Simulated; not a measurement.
# GaAs: rattled cells

This session takes GaAs and sets out to compute energies and forces of randomly disturbed cells.

Method: DFT PBE, scalar-relativistic, plane waves, PAW.

**1. The structure to begin with**

Symmetry: F-43m, No. 216, cubic system. Conventional cell: a = 5.654 Å, b = 5.654 Å, c = 5.654 Å, α = 90.00°, β = 90.00°, γ = 90.00°. Ga (site symmetry -43m) has 4 As at 2.45 Å as nearest neighbours. As (site symmetry -43m) is surrounded by 4 Ga at 2.45 Å.

Coordinates:

```
CELL_PARAMETERS angstrom
5.65370 0.00000 0.00000
0.00000 -5.65370 0.00000
0.00000 0.00000 -5.65370
ATOMIC_POSITIONS crystal
Ga 0.00000 0.50000 0.50000
Ga 0.50000 0.00000 0.50000
Ga 0.50000 0.50000 0.00000
Ga 0.00000 0.00000 0.00000
As 0.75000 0.75000 0.75000
As 0.25000 0.25000 0.75000
As 0.25000 0.75000 0.25000
As 0.75000 0.25000 0.25000
```

The cell is taken as given, not relaxed at this level.

**2. Zero of the scan**

input.yaml reads:

```yaml
crystal:
  lattice:
    - [5.6537, 0.0, 0.0]
    - [0.0, -5.6537, 0.0]
    - [0.0, 0.0, -5.6537]
  atoms:
    - { symbol: Ga, position: [0.0, 0.5, 0.5] }
    - { symbol: Ga, position: [0.5, 0.0, 0.5] }
    - { symbol: Ga, position: [0.5, 0.5, 0.0] }
    - { symbol: Ga, position: [0.0, 0.0, 0.0] }
    - { symbol: As, position: [0.75, 0.75, 0.75] }
    - { symbol: As, position: [0.25, 0.25, 0.75] }
    - { symbol: As, position: [0.25, 0.75, 0.25] }
    - { symbol: As, position: [0.75, 0.25, 0.25] }
basis:
  ecutwfc: 420
kpoints:
  mp_grid: { grid: [4, 4, 4] }
hamiltonian:
  xc: pbe
scf:
  occupations: { method: gaussian, width: 0.05 }
output:
  forces: true
  stress: true
  eigenvalues: true
```

On the command line:

```
$ dft run input.yaml --threads 1 --pin off --max-ram 2560MiB --backend cpu --events-out ev --progress --plain --runs-dir out
```

The log of the run (excerpt; [...] marks lines left out):

```text
Warning: RAYON_NUM_THREADS=1 ignored (pool sized by the plan → 1); use --threads N
[...]
Pseudopotentials: kind: paw
Pseudopotential: Ga, paw, valence charge 13, recommended cutoff 420 eV (normal), Ga.paw
Pseudopotential: As, paw, valence charge 15, recommended cutoff 420 eV (normal), As.paw
Functional definition: PBE
[...]
Crystal: 8 atoms, lattice volume = 180.717 Å³
Basis set: ecut = 420 eV, 3575 PW (Γ), exchange–correlation on 80×80×80 points (8 copies of the dense FFT grid, shifted against one another)
Bands: 68, of which v1, the nominal top of the filled ones, is band 56 counted from 1 (55 counted from 0)
Symmetry: 96 space group operations
Space group: F-43m (ITA 216), of the structure as read, at distance tolerance 5.7e-5 Å
k-points: 10 of 64 (time reversal used)
[...]
SCF iter   1: F=—  HF=-34559.336809 eV  |F-HF|=—  |Δ(HF+E_count)|=         —  Δρ=1.74e-3  dr2=9.28e-3  ethr=1.77e-3  ⟨swp⟩=6.1  Hψ=2315  notcnv=0  defer=5
[...]
SCF iter   7: F=-34559.331066 eV  HF=-34559.331065 eV  |F-HF|=2.31e-8  |Δ(HF+E_count)|=   2.61e-7  Δρ=4.13e-6  dr2=2.60e-8  ethr=8.93e-11  ⟨swp⟩=7.8  Hψ=2845  notcnv=0
[...]
SCF converged after 7 iterations
Free energy (F): -34559.331066 eV
[...]
E sigma→0 (E₀):  -34559.331066 eV
Fermi energy:    8.444708 eV
[...]
--- Forces (eV/Å), atoms counted from 1 ---
  atom   1  Ga     0.00000000     0.00000000    -0.00000000
  atom   2  Ga     0.00000000     0.00000000     0.00000000
  atom   3  Ga     0.00000000    -0.00000000     0.00000000
  atom   4  Ga     0.00000000     0.00000000     0.00000000
  atom   5  As    -0.00000000    -0.00000000     0.00000000
  atom   6  As    -0.00000000    -0.00000000     0.00000000
  atom   7  As    -0.00000000    -0.00000000    -0.00000000
  atom   8  As    -0.00000000    -0.00000000     0.00000000
[...]
--- Stress (GPa, compression-positive) ---
        3.250783      -0.000000      -0.000000
        0.000000       3.250783      -0.000000
       -0.000000      -0.000000       3.250783
  P = ⅓ Tr σ = 3.2508 GPa (32.508 kbar)
--- Band table (eV; the first three rows and the last of 10) ---
[...]
```

It took 16 s on 1 thread of Intel Xeon at 2.70GHz, shared host; peak memory 0.44 GiB.

The cell is repeated 4 times, 8 atoms in all. Reference values: F = -34559.3311 eV; pressure 3.25 GPa; largest force 0.000 eV/Å; gap on the mesh 0.52 eV.

**3. Next: rattled cells**

All atoms are moved at random with no net shift, in some cells together with a random strain.

**4. Point rms move = 0.156 Å**

input.yaml reads:

```yaml
crystal:
  lattice:
    - [5.7613024842, -0.2430203411, 0.0368718013]
    - [0.2430203411, -6.1103822311, -0.0099157243]
    - [-0.0368718013, -0.0099157243, -5.9284519916]
  atoms:
    - { symbol: Ga, position: [0.0021574845, 0.5101566268, 0.5033500172] }
    - { symbol: Ga, position: [0.5004764663, 0.0076739382, 0.4799108895] }
    - { symbol: Ga, position: [0.5071725284, 0.5134006037, 0.0206961912] }
    - { symbol: Ga, position: [-0.0114685842, -0.0269916254, 0.0208431779] }
    - { symbol: As, position: [0.7354786384, 0.7680855525, 0.7368029174] }
    - { symbol: As, position: [0.2463980671, 0.2723618991, 0.7422183491] }
    - { symbol: As, position: [0.2756750186, 0.7109190412, 0.2473342945] }
    - { symbol: As, position: [0.7441103808, 0.244393964, 0.2488441631] }
basis:
  ecutwfc: 420
kpoints:
  mp_grid: { grid: [4, 4, 4] }
hamiltonian:
  xc: pbe
scf:
  occupations: { method: gaussian, width: 0.05 }
output:
  forces: true
  stress: true
  eigenvalues: true
```

On the command line:

```
$ dft run input.yaml --threads 1 --pin off --max-ram 2560MiB --backend cpu --events-out ev --progress --plain --runs-dir out
```

The log of the run (excerpt; [...] marks lines left out):

```text
Warning: RAYON_NUM_THREADS=1 ignored (pool sized by the plan → 1); use --threads N
[...]
[... 4 set-up lines as earlier in the session ...]
[...]
Crystal: 8 atoms, lattice volume = 208.345 Å³
Basis set: ecut = 420 eV, 4073 PW (Γ), exchange–correlation on 80×90×80 points (8 copies of the dense FFT grid, shifted against one another)
Bands: 68, of which v1, the nominal top of the filled ones, is band 56 counted from 1 (55 counted from 0)
Symmetry: 1 space group operations
Space group: P1 (ITA 1), of the structure as read, at distance tolerance 5.9e-5 Å
k-points: 36 of 64 (time reversal used)
[...]
SCF converged after 10 iterations
Free energy (F): -34557.880752 eV
[...]
E sigma→0 (E₀):  -34557.880360 eV
Entropy (-TS):   -0.000785 eV (-0.098 meV/atom)
Fermi energy:    6.540795 eV
[...]
--- Forces (eV/Å), atoms counted from 1 ---
  atom   1  Ga    -0.43933705     0.13603591     0.20532804
  atom   2  Ga    -0.79620336    -0.46256387    -0.26519440
  atom   3  Ga     1.25313393     1.68668870     2.96957094
  atom   4  Ga     0.45491316    -0.37592549     0.82403425
  atom   5  As     0.52063510     0.61612519    -0.77151857
  atom   6  As     0.47275613     1.08214312    -0.83053332
  atom   7  As    -2.17475664    -2.58931086    -1.84749297
  atom   8  As     0.70885404    -0.09320072    -0.28417056
[...]
--- Stress (GPa, compression-positive) ---
       -0.786111       4.728502       0.777096
        4.728502      -4.000938       0.088633
        0.777096       0.088633      -2.070716
  P = ⅓ Tr σ = -2.2859 GPa (-22.859 kbar)
--- Band table (eV; the first three rows and the last of 36) ---
[...]
```

Wall time 76 s (1 thread of Intel Xeon at 2.70GHz, shared host); peak memory 0.65 GiB.

**5. Point rms move = 0.370 Å**

input.yaml reads:

```yaml
crystal:
  lattice:
    - [6.1853955183, 0.038921562, -0.0873237259]
    - [-0.038921562, -5.5341852489, 0.1610722152]
    - [0.0873237259, 0.1610722152, -5.4621887117]
  atoms:
    - { symbol: Ga, position: [0.0135745061, 0.5247551862, 0.5373471855] }
    - { symbol: Ga, position: [0.5270496391, -0.0787768725, 0.4679624294] }
    - { symbol: Ga, position: [0.5317271523, 0.4638480888, 0.0840298722] }
    - { symbol: Ga, position: [-0.0547488428, 0.050679699, -0.0598748918] }
    - { symbol: As, position: [0.7251702221, 0.7572980257, 0.7068395163] }
    - { symbol: As, position: [0.2757433032, 0.2626415675, 0.7607359228] }
    - { symbol: As, position: [0.2690926745, 0.7507212743, 0.2475062617] }
    - { symbol: As, position: [0.7123913455, 0.268833031, 0.2554537041] }
basis:
  ecutwfc: 420
kpoints:
  mp_grid: { grid: [4, 4, 4] }
hamiltonian:
  xc: pbe
scf:
  occupations: { method: gaussian, width: 0.05 }
output:
  forces: true
  stress: true
  eigenvalues: true
```

On the command line:

```
$ dft run input.yaml --threads 1 --pin off --max-ram 2560MiB --backend cpu --events-out ev --progress --plain --runs-dir out
```

The log of the run (excerpt; [...] marks lines left out):

```text
[...]
SCF converged after 8 iterations
Free energy (F): -34553.565491 eV
[...]
E sigma→0 (E₀):  -34553.565455 eV
Entropy (-TS):   -0.000072 eV (-0.009 meV/atom)
Fermi energy:    8.217733 eV
[...]
--- Forces (eV/Å), atoms counted from 1 ---
  atom   1  Ga     1.21973292     0.81368484     0.81437046
  atom   2  Ga    -2.28845993    -4.21486024     1.59026959
  atom   3  Ga    -8.50032065    -7.51528699     7.61944851
  atom   4  Ga     1.14243956    -0.31788368    -0.17832719
  atom   5  As     2.71995267     2.37409333    -4.67655339
  atom   6  As    -0.61164964     0.59145464     0.13160768
  atom   7  As    -2.71773460     0.56931030     1.57980738
  atom   8  As     9.03604014     7.69950750    -6.88063571
[...]
--- Stress (GPa, compression-positive) ---
        9.161060       9.437887     -10.686705
        9.437886      12.578405      -5.048001
      -10.686704      -5.048001      12.760191
  P = ⅓ Tr σ = 11.4999 GPa (114.999 kbar)
--- Band table (eV; the first three rows and the last of 36) ---
[...]
```

Wall time 50 s (1 thread of Intel Xeon at 2.70GHz, shared host); peak memory 0.62 GiB.

**6. rms move = 0.110 Å**

input.yaml reads:

```yaml
crystal:
  lattice:
    - [5.6156614587, 0.0013354285, 0.0174108873]
    - [-0.0013354285, -5.6690184068, 0.0165693656]
    - [-0.0174108873, 0.0165693656, -5.664766584]
  atoms:
    - { symbol: Ga, position: [0.0087287773, 0.5106889821, 0.4964785871] }
    - { symbol: Ga, position: [0.4908811462, -0.0123342812, 0.496863237] }
    - { symbol: Ga, position: [0.5171711999, 0.5096595486, 0.0030055736] }
    - { symbol: Ga, position: [0.0210791811, 0.005232039, 0.0048732979] }
    - { symbol: As, position: [0.7356171684, 0.7349770524, 0.7511574399] }
    - { symbol: As, position: [0.2523631989, 0.265109063, 0.7434304412] }
    - { symbol: As, position: [0.2382556195, 0.7467518781, 0.2682901059] }
    - { symbol: As, position: [0.7359037086, 0.2399157181, 0.2359013175] }
basis:
  ecutwfc: 420
kpoints:
  mp_grid: { grid: [4, 4, 4] }
hamiltonian:
  xc: pbe
scf:
  occupations: { method: gaussian, width: 0.05 }
output:
  forces: true
  stress: true
  eigenvalues: true
```

On the command line:

```
$ dft run input.yaml --threads 1 --pin off --max-ram 2560MiB --backend cpu --events-out ev --progress --plain --runs-dir out
```

The log of the run (excerpt; [...] marks lines left out):

```text
Warning: RAYON_NUM_THREADS=1 ignored (pool sized by the plan → 1); use --threads N
[...]
[... 4 set-up lines as earlier in the session ...]
[...]
Crystal: 8 atoms, lattice volume = 180.336 Å³
Basis set: ecut = 420 eV, 3527 PW (Γ), exchange–correlation on 80×80×80 points (8 copies of the dense FFT grid, shifted against one another)
Bands: 68, of which v1, the nominal top of the filled ones, is band 56 counted from 1 (55 counted from 0)
[... 1 set-up line as earlier in the session ...]
Space group: P1 (ITA 1), of the structure as read, at distance tolerance 5.6e-5 Å
k-points: 36 of 64 (time reversal used)
[...]
SCF converged after 8 iterations
Free energy (F): -34558.692688 eV
[...]
E sigma→0 (E₀):  -34558.692684 eV
Entropy (-TS):   -0.000007 eV (-0.001 meV/atom)
Fermi energy:    8.605611 eV
[...]
--- Forces (eV/Å), atoms counted from 1 ---
  atom   1  Ga    -1.82347267     1.41116597    -0.49414869
  atom   2  Ga     0.44808152    -0.84291061    -0.58023999
  atom   3  Ga    -1.50675408     0.61780938    -0.53504397
  atom   4  Ga    -0.89246375     0.06083005     0.67171922
  atom   5  As     1.54328059    -1.52975030     0.51173450
  atom   6  As     0.34629898     0.52801172    -0.41015688
  atom   7  As     0.94626577    -0.28722377     1.77417000
  atom   8  As     0.93877820     0.04206275    -0.93803195
[...]
--- Stress (GPa, compression-positive) ---
        4.517010      -0.864260       0.589267
       -0.864260       4.274338      -2.647212
        0.589267      -2.647212       4.355753
  P = ⅓ Tr σ = 4.3824 GPa (43.824 kbar)
--- Band table (eV; the first three rows and the last of 36) ---
[...]
```

Run time: 69 s. Hardware: 1 thread of Intel Xeon at 2.70GHz, shared host; peak memory 0.6 GiB.

**7. At rms move = 0.057 Å**

input.yaml reads:

```yaml
crystal:
  lattice:
    - [5.5753164896, -0.0023888274, -0.043351095]
    - [0.0023888274, -5.5915324393, -0.0107354362]
    - [0.043351095, -0.0107354362, -5.5701709184]
  atoms:
    - { symbol: Ga, position: [0.0008804683, 0.4970388553, 0.50800452] }
    - { symbol: Ga, position: [0.5024396861, -0.001497057, 0.488825865] }
    - { symbol: Ga, position: [0.5109115214, 0.5002901987, 0.0037057828] }
    - { symbol: Ga, position: [0.001610844, -0.0029652907, 0.003247901] }
    - { symbol: As, position: [0.7468998747, 0.7437926111, 0.7403416421] }
    - { symbol: As, position: [0.24375795, 0.2456261891, 0.7575565783] }
    - { symbol: As, position: [0.2445206845, 0.7576141985, 0.2479610643] }
    - { symbol: As, position: [0.748978971, 0.2601002949, 0.2503566466] }
basis:
  ecutwfc: 420
kpoints:
  mp_grid: { grid: [4, 4, 4] }
hamiltonian:
  xc: pbe
scf:
  occupations: { method: gaussian, width: 0.05 }
output:
  forces: true
  stress: true
  eigenvalues: true
```

On the command line:

```
$ dft run input.yaml --threads 1 --pin off --max-ram 2560MiB --backend cpu --events-out ev --progress --plain --runs-dir out
```

The log of the run (excerpt; [...] marks lines left out):

```text
Warning: RAYON_NUM_THREADS=1 ignored (pool sized by the plan → 1); use --threads N
[...]
[... 4 set-up lines as earlier in the session ...]
[...]
Crystal: 8 atoms, lattice volume = 173.636 Å³
Basis set: ecut = 420 eV, 3395 PW (Γ), exchange–correlation on 80×80×80 points (8 copies of the dense FFT grid, shifted against one another)
Bands: 68, of which v1, the nominal top of the filled ones, is band 56 counted from 1 (55 counted from 0)
[... 2 set-up lines as earlier in the session ...]
k-points: 36 of 64 (time reversal used)
[...]
SCF iter   8: F=-34558.944252 eV  HF=-34558.944252 eV  |F-HF|=9.60e-10  |Δ(HF+E_count)|=   1.92e-8  Δρ=1.62e-6  dr2=2.49e-9  ethr=4.31e-11  ⟨swp⟩=4.4  Hψ=8751  notcnv=0
[...]
SCF converged after 8 iterations
Free energy (F): -34558.944252 eV
[...]
E sigma→0 (E₀):  -34558.944252 eV
Fermi energy:    9.215823 eV
[...]
--- Forces (eV/Å), atoms counted from 1 ---
  atom   1  Ga     0.38093675     0.09035641     0.37530928
  atom   2  Ga    -0.36442032    -0.24209642    -0.51428788
  atom   3  Ga    -1.05250961    -0.16218224     0.35293108
  atom   4  Ga    -0.89321864     0.02552233     0.30878248
  atom   5  As     0.08795746    -0.80377499    -0.48336497
  atom   6  As     0.90681898    -0.23845053     0.32269834
  atom   7  As     0.39748712     0.79341269    -0.21402763
  atom   8  As     0.53695227     0.53721511    -0.14804230
[...]
--- Stress (GPa, compression-positive) ---
        6.891531       0.495781       0.617051
        0.495781       6.732177      -1.828059
        0.617051      -1.828059       6.971004
  P = ⅓ Tr σ = 6.8649 GPa (68.649 kbar)
--- Band table (eV; the first three rows and the last of 36) ---
[...]
```

Wall time 72 s (1 thread of Intel Xeon at 2.70GHz, shared host); peak memory 0.6 GiB.

**8. rms move = 0.182 Å**

input.yaml reads:

```yaml
crystal:
  lattice:
    - [5.6537, 0.0, 0.0]
    - [0.0, -5.6537, 0.0]
    - [0.0, 0.0, -5.6537]
  atoms:
    - { symbol: Ga, position: [-0.0136221475, 0.4909587509, 0.5133085145] }
    - { symbol: Ga, position: [0.5284960892, -0.0010950888, 0.4929152238] }
    - { symbol: Ga, position: [0.4507015631, 0.5151098735, 0.0106982878] }
    - { symbol: Ga, position: [0.0205050063, 0.004762692, -0.0070657127] }
    - { symbol: As, position: [0.73296877, 0.7492273231, 0.741860303] }
    - { symbol: As, position: [0.2340406015, 0.2499725117, 0.7670814057] }
    - { symbol: As, position: [0.2477789502, 0.750035965, 0.2330388474] }
    - { symbol: As, position: [0.7991311673, 0.2410279726, 0.2481631306] }
basis:
  ecutwfc: 420
kpoints:
  mp_grid: { grid: [4, 4, 4] }
hamiltonian:
  xc: pbe
scf:
  occupations: { method: gaussian, width: 0.05 }
output:
  forces: true
  stress: true
  eigenvalues: true
```

On the command line:

```
$ dft run input.yaml --threads 1 --pin off --max-ram 2560MiB --backend cpu --events-out ev --progress --plain --runs-dir out
```

The log of the run (excerpt; [...] marks lines left out):

```text
[...]
SCF converged after 8 iterations
Free energy (F): -34557.745137 eV
[...]
E sigma→0 (E₀):  -34557.745137 eV
Fermi energy:    8.470112 eV
[...]
--- Forces (eV/Å), atoms counted from 1 ---
  atom   1  Ga     0.69574679    -0.89905597     0.00533784
  atom   2  Ga    -1.10701266    -0.90380092     0.74383961
  atom   3  Ga     3.22783617     2.00380517     1.55526273
  atom   4  Ga    -1.46792678     1.67434744     0.07114670
  atom   5  As     0.57023472     0.60784073    -1.52697697
  atom   6  As     1.88161328    -0.42834060     2.11705927
  atom   7  As    -1.18068348    -1.53301804    -3.32311838
  atom   8  As    -2.61981261    -0.52178534     0.35745169
[...]
--- Stress (GPa, compression-positive) ---
        4.748365       1.973491       1.433564
        1.973491       7.679060       1.152586
        1.433564       1.152586       7.280942
  P = ⅓ Tr σ = 6.5695 GPa (65.695 kbar)
--- Band table (eV; the first three rows and the last of 36) ---
[...]
```

Wall time 67 s (1 thread of Intel Xeon at 2.70GHz, shared host); peak memory 0.61 GiB.

**9. Results of the scan**

The scan, with free energies counted from the undisturbed cell:

| rms move (Å) | ΔE (meV/atom) | largest force (eV/Å) | shortest distance (Å) | pressure (GPa) | gap on the mesh (eV) |
| --- | --- | --- | --- | --- | --- |
| 0.000 | 0.0 | 0.00 | 2.45 | 3.3 | 0.52 |
| 0.057 | 48.4 | 1.12 | 2.34 | 6.9 | 0.65 |
| 0.110 | 79.8 | 2.36 | 2.27 | 4.4 | 0.22 |
| 0.156 | 181.3 | 3.85 | 2.20 | -2.3 | 0.03 |
| 0.182 | 198.2 | 4.11 | 2.16 | 6.6 | 0.43 |
| 0.370 | 720.7 | 13.72 | 1.87 | 11.5 | 0.00 |

Where the gap reads zero, the mesh chosen for the insulator is on the coarse side.

**10. Outcome**

| quantity | value |
| --- | --- |
| costliest cell | 720.7 meV/atom at an rms move of 0.370 Å |

Cutoff, mesh or smearing here differ from converged choices, so read the numbers with care. The cost runs from 48.4 to 720.7 meV/atom. Energy over the square of the rms move lies between 5.3 and 14.9 eV/Å² per atom; a harmonic solid under isotropic random moves would keep it roughly constant, while strain and close contacts change it. The gap on the mesh, 0.52 eV at the start, reads zero at rms move = 0.370.
